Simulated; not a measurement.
# CH₃AlClFO: one molecule under many settings

Aim: run CH₃AlClFO under a spread of inputs, and see what each costs and gives.

The runs use an electronic-structure code, Gaussian basis; the settings change from run to run.

## (1) The relaxed structure

The structure was relaxed beforehand with PBE0-D4 in a triple-zeta def2 set.

SMILES `[OH][Al]([F])[CH2]Cl`, 8 atoms, charge 0, spin multiplicity 1.

Atoms are counted from 1 here; the program's logs count them from 0.

Bond lengths: O1–Al2 1.684 Å, O1–H6 0.955 Å, Al2–F3 1.648 Å, Al2–C4 1.931 Å, C4–Cl5 1.843 Å, C4–H7 1.087 Å, C4–H8 1.087 Å. Angles: Al2–O1–H6 124.2°, O1–Al2–F3 121.1°, O1–Al2–C4 119.4°, F3–Al2–C4 119.5°, Al2–C4–Cl5 86.8°, Al2–C4–H7 120.7°, Al2–C4–H8 120.0°, Cl5–C4–H7 106.4°, Cl5–C4–H8 106.4°, H7–C4–H8 111.0°.

## (2) B97M-V/aug-pcseg-2

Set apart from the defaults: atoms shaken by 0.03 Å.

in.yaml reads:

```yaml
crystal:
  periodic: [false, false, false]
  atoms:
    - {symbol: O, position_ang: [-0.970664, 1.081394, 1.337049]}
    - {symbol: Al, position_ang: [0.114424, -0.014518, 0.685788]}
    - {symbol: F, position_ang: [1.375931, -0.652351, 1.577562]}
    - {symbol: C, position_ang: [-0.127782, -0.626649, -1.147638]}
    - {symbol: Cl, position_ang: [1.063429, 0.745441, -1.546677]}
    - {symbol: H, position_ang: [-0.866473, 1.448867, 2.163683]}
    - {symbol: H, position_ang: [0.425496, -1.579401, -1.491396]}
    - {symbol: H, position_ang: [-1.038164, -0.450312, -1.673180]}
basis:
  gaussian: {orbitals: aug-pcseg-2}
hamiltonian: {xc: {name: B97M-V}}
```

Command:

```sh
$ dft run in.yaml --threads 2 --pin off --events-out ev --progress --plain --max-ram 4352MiB
```

Output:

```text
Functional definition: B97M-V
  name "B97M-V"
  cite "Mardirossian & Head-Gordon, J. Chem. Phys. 142, 074111 (2015) doi:10.1063/1.4907719"
  cite "Becke, J. Chem. Phys. 107, 8554 (1997) doi:10.1063/1.475007"
  cite "Vydrov & Van Voorhis, J. Chem. Phys. 133, 244103 (2010) doi:10.1063/1.3521275"
  # Of w^i u^j: cxij and so on, Table III.
  parameter cx00 = 1.000
  parameter cx01 = 1.308
  parameter cx02 = 1.901
  parameter cx10 = 0.416
  parameter cx11 = 3.070
  parameter css00 = 1.000
  parameter css02 = -1.855
  parameter css10 = -5.668
  parameter css32 = -20.497
  parameter css42 = -20.364
  parameter cos00 = 1.000
  parameter cos01 = 1.573
  parameter cos03 = -6.298
  parameter cos10 = 2.535
  parameter cos32 = -6.427
  parameter b = 6.0
  parameter c = 0.01
  gx(w, u) = cx00 + cx01*u + cx02*u^2 + (cx10 + cx11*u)*w
  gss(w, u) = css00 + css02*u^2 + css10*w + (css32*w^3 + css42*w^4)*u^2
  gos(w, u) = cos00 + cos01*u + cos03*u^3 + cos10*w + cos32*w^3*u^2
  exchange = spin_sum(e_x_unif_s*gx(b97_w, b97_u_x))
  correlation = spin_sum(e_c_pw_mod_same_spin*gss(b97_w, b97_u_same))
      + integral(e_c_pw_mod_opposite_spin*gos(b97_w_opposite, b97_u_opposite)) + vv10(b, c)
1412 factors; their error is unknown
mean field evaluation 1: about -24954.7776 eV, gradient 9.0e1 eV
mean field evaluation 2: about -24910.2213 eV, gradient 1.6e2 eV
mean field evaluation 4: about -24969.2396 eV, gradient 1.7e1 eV
mean field evaluation 8: about -24969.8134 eV, gradient 1.0e-1 eV
mean field evaluation 16: about -24969.7717 eV, gradient 1.3e-3 eV
mean field -24969.77168542 eV, -917.6221843200 hartree, gradient 2.8e-5 eV, S^2 0.000000; 0 other end points of the search recorded, 0 dependent functions left out
reference -24969.77179930 eV, -917.6221885051 hartree; 28, 28 occupied and 279, 279 virtual orbitals, 1412 factors
Total energy: -24969.77179930 eV, -917.6221885051 hartree
```

It took 28 s on 2 threads of Arm Neoverse V2, shared host; peak memory 0.58 GiB.

## (3) B97/aug-cc-pVTZ

Options: coordinates scaled by 1.25.

in.yaml reads:

```yaml
crystal:
  periodic: [false, false, false]
  atoms:
    - {symbol: O, position_ang: [-1.201646, 1.310052, 1.682284]}
    - {symbol: Al, position_ang: [0.183953, -0.045810, 0.861363]}
    - {symbol: F, position_ang: [1.741475, -0.788641, 1.986616]}
    - {symbol: C, position_ang: [-0.095291, -0.788649, -1.418011]}
    - {symbol: Cl, position_ang: [1.353336, 0.900590, -2.011780]}
    - {symbol: H, position_ang: [-1.077312, 1.833201, 2.748177]}
    - {symbol: H, position_ang: [0.470496, -1.947493, -1.844652]}
    - {symbol: H, position_ang: [-1.259758, -0.544623, -2.073874]}
basis:
  gaussian: {orbitals: aug-cc-pVTZ}
hamiltonian: {xc: {name: B97}}
output: {forces: true}
```

Launched as before.

Output:

```text
Functional definition: B97
  name "B97"
  cite "Becke, J. Chem. Phys. 107, 8554 (1997) doi:10.1063/1.475007"
  parameter cx = 0.1943
  parameter cx0 = 0.8094
  parameter cx1 = 0.5073
  parameter cx2 = 0.7481
  parameter css0 = 0.1737
  parameter css1 = 2.3487
  parameter css2 = -2.4868
  parameter cos0 = 0.9454
  parameter cos1 = 0.7471
  parameter cos2 = -4.5961
  exchange = spin_sum(e_x_unif_s*poly(b97_u_x, cx0, cx1, cx2)) + cx*exact_x
  correlation = spin_sum(e_c_pw_same_spin*poly(b97_u_same, css0, css1, css2))
      + integral(e_c_pw_opposite_spin*poly(b97_u_opposite, cos0, cos1, cos2))
1531 factors; their error is unknown
mean field evaluation 1: about -24953.7654 eV, gradient 7.8e1 eV
mean field evaluation 2: about -24860.1334 eV, gradient 1.9e2 eV
mean field evaluation 4: about -24964.1037 eV, gradient 2.1e1 eV
mean field evaluation 8: about -24965.0617 eV, gradient 4.1e-1 eV
mean field evaluation 16: about -24965.0717 eV, gradient 6.3e-3 eV
mean field -24965.07168519 eV, -917.4494624973 hartree, gradient 2.6e-5 eV, S^2 0.000000; 0 other end points of the search recorded, 0 dependent functions left out
the calculation of the forces begins
reference -24965.07172875 eV, -917.4494640983 hartree; 28, 28 occupied and 279, 279 virtual orbitals, 1531 factors
Total energy: -24965.07172875 eV, -917.4494640983 hartree
Atom 0 at    -1.201646     1.310052     1.682284 Å, force     2.694675    -0.035222     3.005341 eV/Å
Atom 1 at     0.183953    -0.045810     0.861363 Å, force     0.437341     0.511225     1.265683 eV/Å
Atom 2 at     1.741475    -0.788641     1.986616 Å, force    -3.290736     1.523493    -2.393255 eV/Å
Atom 3 at    -0.095291    -0.788649    -1.418011 Å, force    -0.323755    -0.494979    -1.047940 eV/Å
Atom 4 at     1.353336     0.900590    -2.011780 Å, force    -1.782310    -2.054390     0.803575 eV/Å
Atom 5 at    -1.077312     1.833201     2.748177 Å, force    -0.046119    -2.853293    -5.067314 eV/Å
Atom 6 at     0.470496    -1.947493    -1.844652 Å, force    -1.665311     3.991055     1.353542 eV/Å
Atom 7 at    -1.259758    -0.544623    -2.073874 Å, force     3.976215    -0.587889     2.080367 eV/Å
Dipole moment:    -0.562824    -0.302541    -0.094537 e Å
```

Run time: 23 s. Hardware: 2 threads of Arm Neoverse V2, shared host; peak memory 1.1 GiB.

Largest force 5.816 eV/Å, dipole 3.10 D.

## (4) LC-wPBE/aug-cc-pVDZ

This run has coordinates scaled by 1.25, a point charge of 2.00 e beside it, high accuracy, the search for lower states set to off.

Changes to in.yaml since step 3:

```diff
@@ -12,4 +12,6 @@
 basis:
-  gaussian: {orbitals: aug-cc-pVTZ}
-hamiltonian: {xc: {name: B97}}
+  gaussian: {orbitals: aug-cc-pVDZ, point_charges: [{charge: 2.00, position_ang: [6.654, -0.635, -0.079]}]}
+hamiltonian: {xc: {name: LC-wPBE}}
+accuracy: high
+scf: {lower_state_search: off}
 output: {forces: true}
```

Launched as before.

Output:

```text
Functional definition: LC-wPBE
  name "LC-wPBE"
  cite "Vydrov & Scuseria, J. Chem. Phys. 125, 234109 (2006) doi:10.1063/1.2409292"
  cite "Heyd & Scuseria, J. Chem. Phys. 120, 7274 (2004) doi:10.1063/1.1668634"
  cite "Ernzerhof & Perdew, J. Chem. Phys. 109, 3313 (1998) doi:10.1063/1.476928"
  cite "Perdew, Burke & Ernzerhof, Phys. Rev. Lett. 77, 3865 (1996) doi:10.1103/PhysRevLett.77.3865"
  parent pbe
  parameter omega = 0.4/bohr
  exchange = pbe_x_sr(omega) + exact_x_lr(omega)
  correlation = pbe_c
these checks for a lower state are left out or cut short: stability, starts, cluster_reference, orbital_swaps, neighbouring_geometries, increment
3055 factors; integrals over basis functions are off by at most 4.3e-9 eV
998 factors; integrals over basis functions are off by at most 2.9e-9 eV
mean field evaluation 1: about -24949.2403 eV, gradient 6.6e1 eV
mean field evaluation 2: about -24936.4531 eV, gradient 1.1e2 eV
mean field evaluation 4: about -24958.1322 eV, gradient 6.9e0 eV
mean field evaluation 8: about -24958.2260 eV, gradient 3.8e-1 eV
mean field evaluation 16: about -24958.2272 eV, gradient 6.1e-4 eV
mean field -24958.22720025 eV, -917.1979323151 hartree, gradient 3.7e-8 eV, S^2 0.000000; 0 other end points of the search recorded, 0 dependent functions left out
the calculation of the forces begins
reference -24958.22720025 eV, -917.1979323151 hartree; 28, 28 occupied and 122, 122 virtual orbitals, 3055 factors
Total energy: -24958.22720025 eV, -917.1979323151 hartree
Atom 0 at    -1.201646     1.310052     1.682284 Å, force     3.218512    -0.295822     2.963335 eV/Å
Atom 1 at     0.183953    -0.045810     0.861363 Å, force    -0.639974     0.874269     1.154857 eV/Å
Atom 2 at     1.741475    -0.788641     1.986616 Å, force    -2.732188     1.485105    -2.541517 eV/Å
Atom 3 at    -0.095291    -0.788649    -1.418011 Å, force    -0.188510    -0.513265    -0.948799 eV/Å
Atom 4 at     1.353336     0.900590    -2.011780 Å, force    -1.727795    -2.339560     0.962823 eV/Å
Atom 5 at    -1.077312     1.833201     2.748177 Å, force    -0.130860    -2.912177    -5.204594 eV/Å
Atom 6 at     0.470496    -1.947493    -1.844652 Å, force    -1.761620     4.207407     1.378085 eV/Å
Atom 7 at    -1.259758    -0.544623    -2.073874 Å, force     4.196145    -0.544811     2.194489 eV/Å
Dipole moment:    -1.083116    -0.317418    -0.038812 e Å
Checks for a lower state left out: stability, starts, cluster_reference, orbital_swaps, neighbouring_geometries, increment
```

Wall time 14 s (2 threads of Arm Neoverse V2, shared host); peak memory 0.6 GiB.

Largest force 5.965 eV/Å, dipole 5.42 D.

## (5) r2SCAN0/6-31G*

Set apart from the defaults: unrestricted orbitals, atoms shaken by 0.03 Å.

in.yaml reads:

```yaml
crystal:
  periodic: [false, false, false]
  atoms:
    - {symbol: O, position_ang: [-0.931313, 1.073445, 1.374373]}
    - {symbol: Al, position_ang: [0.138823, -0.032134, 0.685098]}
    - {symbol: F, position_ang: [1.377668, -0.614131, 1.602742]}
    - {symbol: C, position_ang: [-0.064179, -0.639188, -1.149799]}
    - {symbol: Cl, position_ang: [1.086879, 0.769734, -1.599439]}
    - {symbol: H, position_ang: [-0.885596, 1.480023, 2.173017]}
    - {symbol: H, position_ang: [0.407571, -1.528243, -1.499063]}
    - {symbol: H, position_ang: [-0.962749, -0.470540, -1.695513]}
basis:
  gaussian: {orbitals: "6-31G*"}
magnetization: {spin_polarized: true, initial_magnetization: 0}
hamiltonian: {xc: {name: r2SCAN0}}
output: {forces: true}
```

Launched as before.

Output:

```text
Functional definition: r2SCAN0
  name "r2SCAN0"
  cite "Bursch, Neugebauer, Ehlert & Grimme, J. Chem. Phys. 156, 134105 (2022) doi:10.1063/5.0086040"
  cite "Furness, Kaplan, Ning, Perdew & Sun, J. Phys. Chem. Lett. 11, 8208 (2020) doi:10.1021/acs.jpclett.0c02405"
  cite "Furness, Kaplan, Ning, Perdew & Sun, J. Phys. Chem. Lett. 11, 9248 (2020) doi:10.1021/acs.jpclett.0c03077"
  parent r2scan
  parameter a = 0.25
  parameter k0 = 0.174
  parameter k1 = 0.065
  parameter a1 = 4.9479
  exchange = (1 - a)*r2scan_x(k0 = k0, k1 = k1, a1 = a1) + a*exact_x
  correlation = r2scan_c
820 factors; integrals over basis functions are off by at most 6.1e-4 eV
mean field evaluation 1: about -24959.5485 eV, gradient 4.4e1 eV
mean field evaluation 2: about -24953.5261 eV, gradient 6.0e1 eV
mean field evaluation 4: about -24966.3365 eV, gradient 2.3e0 eV
mean field evaluation 8: about -24966.5232 eV, gradient 1.5e-1 eV
mean field evaluation 16: about -24966.5234 eV, gradient 8.8e-5 eV
mean field -24966.52337493 eV, -917.5028111112 hartree, gradient 2.2e-5 eV, S^2 0.000000; 0 other end points of the search recorded, 0 dependent functions left out
the calculation of the forces begins
reference -24966.52338919 eV, -917.5028116353 hartree; 28, 28 occupied and 61, 61 virtual orbitals, 820 factors
Total energy: -24966.52338919 eV, -917.5028116353 hartree
Atom 0 at    -0.931313     1.073445     1.374373 Å, force    -0.329176    -1.825261    -3.632386 eV/Å
Atom 1 at     0.138823    -0.032134     0.685098 Å, force     0.101056     0.067716     0.043607 eV/Å
Atom 2 at     1.377668    -0.614131     1.602742 Å, force    -0.013518    -0.058077    -0.068222 eV/Å
Atom 3 at    -0.064179    -0.639188    -1.149799 Å, force     0.381179     0.681173     0.660622 eV/Å
Atom 4 at     1.086879     0.769734    -1.599439 Å, force    -0.147860    -0.200496     0.051134 eV/Å
Atom 5 at    -0.885596     1.480023     2.173017 Å, force     0.268944     1.735919     3.464108 eV/Å
Atom 6 at     0.407571    -1.528243    -1.499063 Å, force     0.446167    -0.637335    -0.169696 eV/Å
Atom 7 at    -0.962749    -0.470540    -1.695513 Å, force    -0.706792     0.236361    -0.349167 eV/Å
Dipole moment:    -0.292217    -0.162212    -0.013012 e Å
```

Wall time 6.5 s (2 threads of Arm Neoverse V2, shared host); peak memory 0.29 GiB.

Largest force 4.078 eV/Å, dipole 1.61 D, ⟨S²⟩ 0.000.

[end of part 1 of 2]
